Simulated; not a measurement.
# SnO: convergence and cost

The task, for SnO: relax the cell with several choices of functional.

Program: an electronic-structure code. Level of theory: DFT PBE, scalar-relativistic, plane waves, PAW for the base; runs at other levels say so in their headings and inputs. These are calculated values, not measurements.

1 further run of the same task is left out (set aside as unsound or not needed). Runs told in other sessions of the task aren't counted.

## 1. The system as given

Symmetry: Cmce, No. 64, orthorhombic system. The conventional cell has a = 5.474 Å, b = 5.476 Å, c = 10.222 Å, α = 90.00°, β = 90.00°, γ = 90.00°. Around Sn (site symmetry m) lie 4 O at 2.25 to 2.26 Å. Around O (site symmetry 2) lie 4 Sn at 2.25 to 2.26 Å.

Coordinates:

```
CELL_PARAMETERS angstrom
2.73691 -2.73780 0.00000
2.73691 2.73780 0.00000
0.00000 0.00000 10.22196
ATOMIC_POSITIONS crystal
Sn 0.73655 0.26345 0.86386
Sn 0.26345 0.73655 0.13614
Sn 0.76345 0.23655 0.36386
Sn 0.23655 0.76345 0.63614
O 0.26194 0.23806 0.25000
O 0.73806 0.76194 0.75000
O 0.23806 0.26194 0.75000
O 0.76194 0.73806 0.25000
```

Source of the structure: the Materials Project (structure only). It is taken as it stands there.

## 2. The base input

The input, input.yaml:

```yaml
crystal:
  lattice:
    - [2.736912, -2.737796, 0.0]
    - [2.736912, 2.737796, 0.0]
    - [0.0, 0.0, 10.22196]
  atoms:
    - { symbol: Sn, position: [0.736547, 0.263453, 0.863858] }
    - { symbol: Sn, position: [0.263453, 0.736547, 0.136142] }
    - { symbol: Sn, position: [0.763453, 0.236547, 0.363858] }
    - { symbol: Sn, position: [0.236547, 0.763453, 0.636142] }
    - { symbol: O, position: [0.261944, 0.238056, 0.25] }
    - { symbol: O, position: [0.738056, 0.761944, 0.75] }
    - { symbol: O, position: [0.238056, 0.261944, 0.75] }
    - { symbol: O, position: [0.761944, 0.738056, 0.25] }
basis:
  ecutwfc: 420
kpoints:
  mp_grid: { grid: [10, 10, 4] }
hamiltonian:
  xc: pbe
scf:
  occupations: { method: gaussian, width: 0.02 }
output:
  forces: true
  stress: true
  eigenvalues: true
  populations: true
  write_density: true
  write_potential: true
  elf: true
  volumetric_format: npy
```

Its results, from an earlier run: -3295.8503 eV/atom at zero smearing, pressure -0.39 GPa, largest force 0.096 eV/Å, gap on the mesh 0.53 eV, in 7 SCF cycles and 51 s.

## 3. Relaxation, functional: LDA

Edit input.yaml of step 2 so:

```diff
@@ -19,3 +19,3 @@
 hamiltonian:
-  xc: pbe
+  xc: lda
 scf:
@@ -26,6 +26,6 @@
   eigenvalues: true
-  populations: true
-  write_density: true
-  write_potential: true
-  elf: true
-  volumetric_format: npy
+relax:
+  adjacent_minimum: "off"
+  f_tol: 0.01
+  max_steps: 60
+  cell: { stress_tol: 0.05 }
```

Launch:

```sh
> dft run input.yaml --threads 2 --pin off --max-ram 5120MiB --backend cpu --events-out ev --progress --plain --runs-dir out
```

Output:

```text
Warning: RAYON_NUM_THREADS=2 ignored (pool sized by the plan → 2); use --threads N
Engine: dft, x86_64-unknown-linux-gnu
Pseudopotentials: kind: paw
Pseudopotential: Sn, paw, valence charge 14, recommended cutoff 420 eV (normal), Sn.paw
Pseudopotential: O, paw, valence charge 6, recommended cutoff 420 eV (normal), O.paw
Functional definition: SPW92
  exchange = slater_x
  correlation = pw_c
Crystal: 8 atoms, lattice volume = 153.188 Å³
Basis set: ecut = 420 eV, 3027 PW (Γ)
Bands: 48, of which v1, the nominal top of the filled ones, is band 40 counted from 1 (39 counted from 0)
Symmetry: 8 space group operations
Space group: Cmce (ITA 64), of the structure as read, at distance tolerance 5.4e-5 Å
k-points: 93 of 400
Non-local potential: Sn, projectors of the file, l = 0: 2, l = 1: 2, l = 2: 2, l = 3: 2
Non-local potential: O, projectors of the file, l = 0: 2, l = 1: 2, l = 2: 1
PAW form: soft (Blöchl's): semilocal exchange-correlation on the pseudo side does not see the compensation charge
PAW frozen core: Sn, regenerated for the run's functional, and the local potential with it (the file was generated under x = pbe(κ = 0.804, μ = 0.2195149727645171), c = pbe(β = 0.06672455060314922))
PAW frozen core: O, regenerated for the run's functional, and the local potential with it (the file was generated under x = pbe(κ = 0.804, μ = 0.2195149727645171), c = pbe(β = 0.06672455060314922))
PAW one-centre angular grid: Sn, 590 points (default); XC on 64 Gauss nodes
PAW one-centre angular grid: O, 110 points (default); XC on 64 Gauss nodes
Initial density: superposition of atomic densities (neutral atoms: chi_scale 0, normalization atom), corrected by the library's trained network
Initial wavefunctions: pseudopotential atomic-orbital guess
Functional: x = slater, c = lda
SCF iter   1: F=—  HF=-25739.363713 eV  |F-HF|=—  |Δ(HF+E_count)|=         —  Δρ=1.40e-2  dr2=2.58e-1  ethr=1.77e-3  ⟨swp⟩=6.5  Hψ=17321  notcnv=0
preconditioner: auto → Resta (q_TF=auto, 2.448 Å⁻¹)  ε∞=3.3  [insulator: Δε(μ)=0.477 eV  Ē_g=17.576 eV  σ=0.020 eV  W_gap=1.00  n_scr=38 (ndim 8)  ℏωp=26.8 eV  f_vac=0.036  D(μ)=0.00/eV (n_scr^D=0)  ε∞_Penn≈3.3]
SCF iter   2: F=—  HF=-25739.309868 eV  |F-HF|=—  |Δ(HF+E_count)|=   5.38e-2  Δρ=5.95e-3  dr2=4.39e-2  ethr=3.22e-4  ⟨swp⟩=2.6  Hψ=7468  notcnv=0  defer=287
SCF iter   3: F=—  HF=-25739.299951 eV  |F-HF|=—  |Δ(HF+E_count)|=   9.92e-3  Δρ=1.81e-3  dr2=3.54e-3  ethr=5.49e-5  ⟨swp⟩=2.1  Hψ=6149  notcnv=0  defer=287
SCF iter   4: F=—  HF=-25739.298787 eV  |F-HF|=—  |Δ(HF+E_count)|=   1.16e-3  Δρ=3.68e-4  dr2=1.86e-4  ethr=4.42e-6  ⟨swp⟩=2.0  Hψ=8248  notcnv=0  defer=287
SCF iter   5: F=—  HF=-25739.298750 eV  |F-HF|=—  |Δ(HF+E_count)|=   3.65e-5  Δρ=6.17e-5  dr2=7.11e-6  ethr=2.32e-7  ⟨swp⟩=2.0  Hψ=5640  notcnv=0  defer=287
SCF iter   6: F=—  HF=-25739.298748 eV  |F-HF|=—  |Δ(HF+E_count)|=   2.48e-6  Δρ=2.01e-5  dr2=7.69e-7  ethr=8.89e-9  ⟨swp⟩=2.0  Hψ=7838  notcnv=0  defer=287
SCF iter   7: F=-25739.298748 eV  HF=-25739.298748 eV  |F-HF|=1.07e-9  |Δ(HF+E_count)|=   5.60e-9  Δρ=4.38e-6  dr2=4.20e-8  ethr=1.25e-10  ⟨swp⟩=10.5  Hψ=21633  notcnv=0
SCF 1 converged in 7 iterations: F = -25739.298748 eV  dr2 = 4.20e-8
relax step   1: F+E_penalty+E_count = -25739.29874785 eV  Δ(F+E_penalty+E_count) = +0.000e0 eV  max|allowed force component| = 6.833e-1 eV/Å  Δτ_max = 0.0000 Å  P = -6.539 GPa  Ω = 153.188 Å³  (7 SCF iters, dr2 threshold 1.00e-7 eV, accepted)
Crystal: 8 atoms, lattice volume = 136.752 Å³
Basis set: ecut = 420 eV, 2665 PW (Γ)
Initial density: handed on by an earlier stage of this run
Initial wavefunctions: those handed on with the density
iter 1 solved again at ethr=1.72e-4 eV; its pass at ethr=3.10e-3 eV (dr2=1.38e-1 eV) is discarded
SCF iter   1: F=—  HF=-25739.696261 eV  |F-HF|=—  |Δ(HF+E_count)|=         —  Δρ=7.87e-3  dr2=1.41e-1  ethr=1.72e-4  ⟨swp⟩=2.1  Hψ=22875  notcnv=0
preconditioner: auto → Kerker (q_TF=auto, 2.495 Å⁻¹)  [metal: Δε(μ)=0.017 eV  Ē_g=18.060 eV  σ=0.020 eV  W_gap=0.44  n_scr=38 (ndim 8)  ℏωp=28.4 eV  f_vac=0.009  D(μ)=0.63/eV (n_scr^D=2)]
SCF iter   2: F=—  HF=-25739.672565 eV  |F-HF|=—  |Δ(HF+E_count)|=   2.37e-2  Δρ=4.64e-3  dr2=7.24e-2  ethr=1.72e-4  ⟨swp⟩=2.1  Hψ=5212  notcnv=0
SCF iter   3: F=—  HF=-25739.652021 eV  |F-HF|=—  |Δ(HF+E_count)|=   2.05e-2  Δρ=2.09e-3  dr2=7.74e-3  ethr=9.05e-5  ⟨swp⟩=4.1  Hψ=9468  notcnv=0  defer=1
SCF iter   4: F=—  HF=-25739.649982 eV  |F-HF|=—  |Δ(HF+E_count)|=   2.04e-3  Δρ=1.02e-3  dr2=2.41e-3  ethr=9.67e-6  ⟨swp⟩=2.0  Hψ=7026  notcnv=0  defer=10
SCF iter   5: F=—  HF=-25739.649453 eV  |F-HF|=—  |Δ(HF+E_count)|=   5.29e-4  Δρ=3.16e-4  dr2=1.32e-4  ethr=3.01e-6  ⟨swp⟩=2.0  Hψ=5997  notcnv=0  defer=10
SCF iter   6: F=—  HF=-25739.649439 eV  |F-HF|=—  |Δ(HF+E_count)|=   1.41e-5  Δρ=1.03e-4  dr2=1.95e-5  ethr=1.65e-7  ⟨swp⟩=3.0  Hψ=9004  notcnv=0  defer=10
SCF iter   7: F=—  HF=-25739.649440 eV  |F-HF|=—  |Δ(HF+E_count)|=   1.40e-7  Δρ=2.32e-5  dr2=8.16e-7  ethr=2.44e-8  ⟨swp⟩=2.7  Hψ=7279  notcnv=0  defer=10
SCF iter   8: F=-25739.649440 eV  HF=-25739.649440 eV  |F-HF|=8.79e-9  |Δ(HF+E_count)|=   1.19e-7  Δρ=6.38e-6  dr2=5.44e-8  ethr=1.00e-9  ⟨swp⟩=7.1  Hψ=17277  notcnv=0
SCF 2 converged in 8 iterations: F = -25739.649440 eV  dr2 = 5.44e-8
relax step   2: F+E_penalty+E_count = -25739.64943963 eV  Δ(F+E_penalty+E_count) = -3.507e-1 eV  max|allowed force component| = 5.005e-2 eV/Å  Δτ_max = 0.0607 Å  P = +0.273 GPa  Ω = 136.752 Å³  energy of the carried Pulay correction = +5.845e-2 eV  (8 SCF iters, dr2 threshold 8.00e-7 eV, accepted)
Crystal: 8 atoms, lattice volume = 132.599 Å³
Basis set: ecut = 420 eV, 2567 PW (Γ)
iter 1 solved again at ethr=4.35e-4 eV; its pass at ethr=3.10e-3 eV (dr2=3.48e-1 eV) is discarded
SCF iter   1: F=—  HF=-25739.723979 eV  |F-HF|=—  |Δ(HF+E_count)|=         —  Δρ=2.00e-2  dr2=3.49e-1  ethr=4.35e-4  ⟨swp⟩=1.5  Hψ=23939  notcnv=0
preconditioner: auto → Kerker (q_TF=auto, 2.508 Å⁻¹)  [metal: Δε(μ)=0.007 eV  Ē_g=18.142 eV  σ=0.020 eV  W_gap=0.19  n_scr=38 (ndim 8)  ℏωp=28.8 eV  f_vac=0.009  D(μ)=1.37/eV (n_scr^D=4)]
SCF iter   2: F=—  HF=-25739.651349 eV  |F-HF|=—  |Δ(HF+E_count)|=   7.26e-2  Δρ=1.03e-2  dr2=1.06e-1  ethr=4.35e-4  ⟨swp⟩=2.5  Hψ=6763  notcnv=0
SCF iter   3: F=—  HF=-25739.626155 eV  |F-HF|=—  |Δ(HF+E_count)|=   2.52e-2  Δρ=3.04e-3  dr2=1.27e-2  ethr=1.32e-4  ⟨swp⟩=3.5  Hψ=9027  notcnv=0
SCF iter   4: F=—  HF=-25739.623489 eV  |F-HF|=—  |Δ(HF+E_count)|=   2.67e-3  Δρ=1.07e-3  dr2=2.01e-3  ethr=1.59e-5  ⟨swp⟩=2.0  Hψ=6605  notcnv=0
SCF iter   5: F=—  HF=-25739.622962 eV  |F-HF|=—  |Δ(HF+E_count)|=   5.27e-4  Δρ=3.62e-4  dr2=2.20e-4  ethr=2.51e-6  ⟨swp⟩=2.0  Hψ=5904  notcnv=0
SCF iter   6: F=—  HF=-25739.622929 eV  |F-HF|=—  |Δ(HF+E_count)|=   3.34e-5  Δρ=1.11e-4  dr2=2.12e-5  ethr=2.74e-7  ⟨swp⟩=3.0  Hψ=8221  notcnv=0
SCF iter   7: F=-25739.622931 eV  HF=-25739.622931 eV  |F-HF|=1.87e-7  |Δ(HF+E_count)|=   2.24e-6  Δρ=2.24e-5  dr2=6.93e-7  ethr=1.00e-9  ⟨swp⟩=6.1  Hψ=22950  notcnv=0
SCF 3 converged in 7 iterations: F = -25739.622931 eV  dr2 = 6.93e-7
relax step   3: F+E_penalty+E_count = -25739.62293136 eV  Δ(F+E_penalty+E_count) = +2.651e-2 eV  max|allowed force component| = 1.123e-1 eV/Å  Δτ_max = 0.1939 Å  P = +0.667 GPa  Ω = 132.599 Å³  energy of the carried Pulay correction = +7.428e-2 eV  (7 SCF iters, dr2 threshold 8.00e-7 eV, rejected (line search))
[... from here on, the SCF cycles and remarks between the steps are left out ...]
relax step   4: F+E_penalty+E_count = -25739.67499889 eV  Δ(F+E_penalty+E_count) = -2.556e-2 eV  max|allowed force component| = 7.282e-2 eV/Å  Δτ_max = 0.0226 Å  P = +0.080 GPa  Ω = 134.880 Å³  energy of the carried Pulay correction = +6.553e-2 eV  (9 SCF iters, accepted)
relax step   5: F+E_penalty+E_count = -25739.68132032 eV  Δ(F+E_penalty+E_count) = -6.321e-3 eV  max|allowed force component| = 1.264e-1 eV/Å  Δτ_max = 0.0346 Å  P = -0.252 GPa  Ω = 133.488 Å³  energy of the carried Pulay correction = +7.086e-2 eV  (6 SCF iters, dr2 threshold 3.31e-7 eV, accepted)
relax step   6: F+E_penalty+E_count = -25739.68149735 eV  Δ(F+E_penalty+E_count) = -1.770e-4 eV  max|allowed force component| = 1.644e-3 eV/Å  Δτ_max = 0.0097 Å  P = -0.004 GPa  Ω = 133.920 Å³  energy of the carried Pulay correction = +6.920e-2 eV  (6 SCF iters, dr2 threshold 8.00e-7 eV, accepted)
relax step   7: F+E_penalty+E_count = -25739.64291699 eV  Δ(F+E_penalty+E_count) = +3.858e-2 eV  max|allowed force component| = 3.716e-3 eV/Å  Δτ_max = 0.0000 Å  P = -0.399 GPa  Ω = 133.920 Å³  stress off target by 4.80e-1 GPa  SCF on the basis re-selected at this cell (its energy is not comparable with the rows above)  (6 SCF iters)
relax step   8: F+E_penalty+E_count = -25739.65123148 eV  Δ(F+E_penalty+E_count) = -8.314e-3 eV  max|allowed force component| = 1.597e-3 eV/Å  Δτ_max = 0.0117 Å  P = +0.011 GPa  Ω = 132.347 Å³  energy of the carried Pulay correction = +6.235e-3 eV  (6 SCF iters, dr2 threshold 5.77e-7 eV, accepted)
relax step   9: F+E_penalty+E_count = -25739.65082436 eV  Δ(F+E_penalty+E_count) = +4.071e-4 eV  max|allowed force component| = 1.286e-4 eV/Å  Δτ_max = 0.0012 Å  P = +0.009 GPa  Ω = 132.470 Å³  energy of the carried Pulay correction = +5.764e-3 eV  (6 SCF iters, dr2 threshold 1.77e-8 eV, accepted)
relax step  10: F+E_penalty+E_count = -25739.64538929 eV  Δ(F+E_penalty+E_count) = +5.435e-3 eV  max|allowed force component| = 7.064e-4 eV/Å  Δτ_max = 0.0000 Å  P = -0.026 GPa  Ω = 132.470 Å³  stress off target by 5.74e-2 GPa  SCF on the basis re-selected at this cell (its energy is not comparable with the rows above)  (9 SCF iters)
relax step  11: F+E_penalty+E_count = -25739.64595100 eV  Δ(F+E_penalty+E_count) = -5.617e-4 eV  max|allowed force component| = 2.502e-4 eV/Å  Δτ_max = 0.0011 Å  P = -0.002 GPa  Ω = 132.337 Å³  energy of the carried Pulay correction = +5.329e-4 eV  (6 SCF iters, dr2 threshold 8.24e-9 eV, accepted)
iter 1 solved again at ethr=1.10e-7 eV; its pass at ethr=3.10e-3 eV (dr2=8.76e-5 eV) is discarded
SCF iter   1: F=—  HF=-25739.645407 eV  |F-HF|=—  |Δ(HF+E_count)|=         —  Δρ=1.19e-5  dr2=3.53e-8  ethr=1.10e-7  ⟨swp⟩=3.3  Hψ=28873  notcnv=0
preconditioner: auto → Resta (q_TF=auto, 2.509 Å⁻¹)  ε∞=3.5  [insulator: Δε(μ)=0.082 eV  Ē_g=18.144 eV  σ=0.020 eV  W_gap=0.73  n_scr=38 (ndim 8)  ℏωp=28.9 eV  f_vac=0.006  D(μ)=0.92/eV (n_scr^D=2)  ε∞_Penn≈3.5]
SCF iter   2: F=—  HF=-25739.645407 eV  |F-HF|=—  |Δ(HF+E_count)|=   1.39e-7  Δρ=5.56e-6  dr2=7.37e-9  ethr=4.41e-11  ⟨swp⟩=3.1  Hψ=9499  notcnv=0
SCF iter   3: F=—  HF=-25739.645407 eV  |F-HF|=—  |Δ(HF+E_count)|=   2.35e-9  Δρ=2.38e-6  dr2=1.24e-9  ethr=9.21e-12  ⟨swp⟩=1.2  Hψ=4488  notcnv=0
iter 4 did not close the SCF: its close was put off for the readings that it lacked (scf_convergence_deferred on its scf_iter line)
SCF iter   4: F=-25739.645407 eV  HF=-25739.645407 eV  |F-HF|=0.00e0  |Δ(HF+E_count)|=  6.48e-10  Δρ=9.20e-8  dr2=9.15e-12  ethr=1.55e-12  ⟨swp⟩=2.0  Hψ=5405  notcnv=0
iter 5 did not close the SCF: its close was put off for the readings that it lacked (scf_convergence_deferred on its scf_iter line)
SCF iter   5: F=-25739.645407 eV  HF=-25739.645407 eV  |F-HF|=0.00e0  |Δ(HF+E_count)|=  7.28e-12  Δρ=3.24e-8  dr2=1.23e-12  ethr=1.00e-12  ⟨swp⟩=1.0  Hψ=4464  notcnv=0
iter 6 did not close the SCF: its close was put off for the readings that it lacked (scf_convergence_deferred on its scf_iter line)
SCF iter   6: F=-25739.645407 eV  HF=-25739.645407 eV  |F-HF|=7.28e-12  |Δ(HF+E_count)|=    0.00e0  Δρ=9.96e-9  dr2=1.69e-13  ethr=1.00e-12  ⟨swp⟩=1.0  Hψ=4464  notcnv=0
iter 7 did not close the SCF: its close was put off for the readings that it lacked (scf_convergence_deferred on its scf_iter line)
SCF iter   7: F=-25739.645407 eV  HF=-25739.645407 eV  |F-HF|=3.64e-12  |Δ(HF+E_count)|=    0.00e0  Δρ=1.27e-9  dr2=1.22e-15  ethr=1.00e-12  ⟨swp⟩=1.0  Hψ=4464  notcnv=0
SCF iter   8: F=-25739.645407 eV  HF=-25739.645407 eV  |F-HF|=7.28e-12  |Δ(HF+E_count)|=    0.00e0  Δρ=9.40e-10  dr2=1.14e-15  ethr=1.00e-12  ⟨swp⟩=2.1  Hψ=10457  notcnv=0
SCF 12 converged in 8 iterations: F = -25739.645407 eV  dr2 = 1.14e-15
relax step  12: F+E_penalty+E_count = -25739.64540672 eV  Δ(F+E_penalty+E_count) = +5.443e-4 eV  max|allowed force component| = 3.044e-4 eV/Å  Δτ_max = 0.0000 Å  P = -0.004 GPa  Ω = 132.337 Å³  stress off target by 8.90e-3 GPa  SCF on the basis re-selected at this cell (its energy is not comparable with the rows above)  (8 SCF iters)
basis re-selected at this cell: Δ(F+E_penalty+E_count) = +5.443e-4 eV, ΔP = -0.002 GPa vs the last step (what re-selecting the basis moved, of the pressure what is left beyond the Pulay correction that the steps carried, after the strain that the cell walked since its last selection, with what the two solves' SCF thresholds leave and, on support functions, any second-order correction that the steps lacked; it is no measure of the basis error at this ecutwfc). This SCF's stress stands 8.90e-3 GPa from its target on what of the cell is left free (relax.cell.stress_tol is 5.00e-2 GPa) and its largest allowed force component is 3.04e-4 eV/Å (relax.f_tol is 1.00e-2 eV/Å): within both
SCF converged after 8 iterations
Free energy (F): -25739.645407 eV
Harris-Foulkes:  -25739.645407 eV  (|F-HF|=7.28e-12)
Internal energy: -25739.645223 eV  (E = F + TS)
E sigma→0 (E₀):  -25739.645315 eV
Entropy (-TS):   -0.000183 eV (-0.023 meV/atom)
Fermi energy:    10.487481 eV
--- Per-component energies (eV) ---
  E_band       = -332.253506
  E_kinetic    = 1452.414838
  E_local      = -5020.880460  (includes V_loc(G=0)·N_el)
  E_nonlocal   = 89.852134
  E_hartree    = 2742.545949
  E_xc         = -1807.446517
  E_vxc        = -769.227730  (∫ρ·V_xc dr)
  E_paw        = -16569.603201  (= ΣΔE_a)
  E_vpaw       = -1569.514107  (= ΣTr[D̂ρ^β])
  E_aug_tail   = 0.009923  (compensation charges beyond the density's cutoff)
  E_ewald      = -6628.625167
  E_core_change = 2.087279  (= ΣΔE_core)
  E_smearing   = -0.000183  (= −TS)
  E_closure    = -0.000000  (closes the sum)
  Σ components = -25739.645407   (vs F -25739.645407, Δ=0.00e0)
--- Forces (eV/Å), atoms counted from 1 ---
  atom   1  Sn     0.00000000     0.00003923     0.00030439
  atom   2  Sn     0.00000000    -0.00003923    -0.00030439
  atom   3  Sn     0.00000000    -0.00003923     0.00030439
  atom   4  Sn     0.00000000     0.00003923    -0.00030439
  atom   5  O      0.00000000     0.00002839     0.00000000
  atom   6  O      0.00000000    -0.00002839     0.00000000
  atom   7  O      0.00000000    -0.00002839     0.00000000
  atom   8  O      0.00000000     0.00002839     0.00000000
  max |Σ_I F_I| component: 5.42e-20 eV/Å
--- Stress (GPa, compression-positive) ---
       -0.001434       0.000000       0.000000
        0.000000      -0.001296       0.000000
        0.000000       0.000000      -0.008905
  P = ⅓ Tr σ = -0.0039 GPa (-0.039 kbar)
--- Band table (eV; the first three rows and the last of 93) ---
  k-point 0: bands = ["-11.5255", "-11.4979", "-11.0642", "-11.0490", "-11.0490", "-11.0362", "-11.0022", "-11.0021", "-10.9861", "-10.9841", "-10.9576", "-10.9541", "-10.9439", "-10.9438", "-10.9438", "-10.9421", "-10.9149", "-10.9135", "-10.8914", "-10.8914", "-9.8161", "-9.7558", "-6.8445", "-6.8431", "0.8029", "2.6284", "3.4596", "3.9176", "3.9177", "4.0762", "4.0762", "6.7672", "6.8577", "7.1485", "7.1485", "7.1677", "7.1677", "7.6484", "8.1937", "10.4632", "12.0477", "12.7791", "13.1374", "13.1374", "14.0361", "15.0053", "15.0053", "15.1286"]
  k-point 1: bands = ["-11.5217", "-11.5021", "-11.0599", "-11.0443", "-11.0443", "-11.0401", "-11.0130", "-11.0130", "-10.9835", "-10.9815", "-10.9655", "-10.9633", "-10.9349", "-10.9342", "-10.9322", "-10.9322", "-10.9173", "-10.9162", "-10.8970", "-10.8970", "-9.8074", "-9.7648", "-6.8443", "-6.8433", "0.9503", "2.0419", "3.9401", "3.9401", "4.0519", "4.0519", "4.2158", "6.6278", "6.7799", "6.8442", "7.1518", "7.1518", "7.1651", "7.1651", "9.1150", "10.3803", "12.0126", "12.4953", "13.3065", "13.3065", "14.2802", "14.4900", "14.4900", "15.1586"]
  k-point 2: bands = ["-11.5121", "-11.5121", "-11.0498", "-11.0498", "-11.0310", "-11.0310", "-11.0310", "-11.0310", "-10.9761", "-10.9761", "-10.9742", "-10.9742", "-10.9244", "-10.9244", "-10.9236", "-10.9236", "-10.9122", "-10.9122", "-10.9122", "-10.9122", "-9.7862", "-9.7862", "-6.8438", "-6.8438", "1.3793", "1.3793", "3.9953", "3.9953", "3.9953", "3.9953", "5.3825", "5.3825", "6.8118", "6.8118", "7.1588", "7.1588", "7.1588", "7.1588", "9.9799", "9.9799", "12.0990", "12.0990", "13.7883", "13.7883", "13.7883", "13.7883", "14.8132", "14.8132"]
  k-point 92: bands = ["-11.4547", "-11.4547", "-11.4547", "-11.4547", "-11.0039", "-11.0039", "-11.0039", "-11.0039", "-10.9652", "-10.9652", "-10.9652", "-10.9652", "-10.9064", "-10.9064", "-10.9064", "-10.9064", "-10.8838", "-10.8838", "-10.8838", "-10.8838", "-7.8485", "-7.8485", "-7.8485", "-7.8485", "1.0781", "1.0781", "1.0781", "1.0781", "4.8103", "4.8103", "4.8103", "4.8103", "7.8585", "7.8585", "7.8585", "7.8585", "7.9871", "7.9871", "7.9871", "7.9871", "11.2601", "11.2601", "11.2601", "11.2601", "15.6585", "15.6585", "15.6585", "15.6585"]
--- Relaxed structure (9 steps of the walk, 8 accepted, 3 SCFs on fresh bases) ---
  F+E_penalty+E_count = -25739.64540672 eV   max|allowed force component| = 3.044e-4 eV/Å   (the final SCF, on the basis selected at the relaxed cell)
  cell:  # Å, volume = 132.3368 Å³
    - [2.6648087796463913, -2.66480648134355, 0.0]
    - [2.6648087796463913, 2.66480648134355, 0.0]
    - [0.0, 0.0, 9.317921442576404]
  atoms:
    - { symbol: Sn, position: [0.7500021823347238, 0.249997817665276, 0.8727308685731858] }
    - { symbol: Sn, position: [0.249997817665276, 0.7500021823347238, 0.12726913142681404] }
    - { symbol: Sn, position: [0.7499978176652761, 0.25000218233472393, 0.372730868573186] }
    - { symbol: Sn, position: [0.25000218233472393, 0.7499978176652761, 0.6272691314268142] }
    - { symbol: O, position: [0.24999936734025, 0.25000063265975, 0.25] }
    - { symbol: O, position: [0.75000063265975, 0.74999936734025, 0.75] }
    - { symbol: O, position: [0.25000063265975, 0.24999936734025, 0.75] }
    - { symbol: O, position: [0.74999936734025, 0.75000063265975, 0.25] }
```

Wall time 7.8 min (2 threads of Intel Xeon at 2.50GHz (Skylake/Cascade Lake), shared host); peak memory 0.78 GiB.

The steps of the relaxation:

```csv
step,E - E(step 1) (eV/cell),largest force component (eV/Å),pressure (GPa),volume (Å³)
1,0.0000,0.6833,-6.54,153.19
2,-0.3507,0.0500,0.27,136.75
3,-0.3242,0.1123,0.67,132.60
4,-0.3763,0.0728,0.08,134.88
5,-0.3826,0.1264,-0.25,133.49
6,-0.3827,0.0016,0.00,133.92
7,-0.3442,0.0037,-0.40,133.92
8,-0.3525,0.0016,0.01,132.35
9,-0.3521,0.0001,0.01,132.47
10,-0.3466,0.0007,-0.03,132.47
11,-0.3472,0.0003,0.00,132.34
12,-0.3467,0.0003,0.00,132.34
```

Step 1 is the start. Steps 7, 10, 12 each repeat the geometry before them on a plane-wave basis chosen anew, so the energy can jump there without any move. Step 3 was tried and not accepted.

Lengths and angles in the start's conventional setting:

|  | before | after | change |
| --- | --- | --- | --- |
| a (Å) | 5.474 | 5.330 | -2.6 % |
| b (Å) | 5.476 | 5.330 | -2.7 % |
| c (Å) | 10.222 | 9.318 | -8.8 % |
| volume (Å³/atom) | 19.15 | 16.54 | -13.6 % |
| shortest distance (Å) | 2.254 | 2.204 | -2.2 % |
| space group (0.01 Å) | Cmce | P4/nmm | changed |

Result: -3217.4557 eV/atom at zero smearing, volume 16.54 Å³/atom and no gap on the mesh.

(Continued in part 2 of 4.)
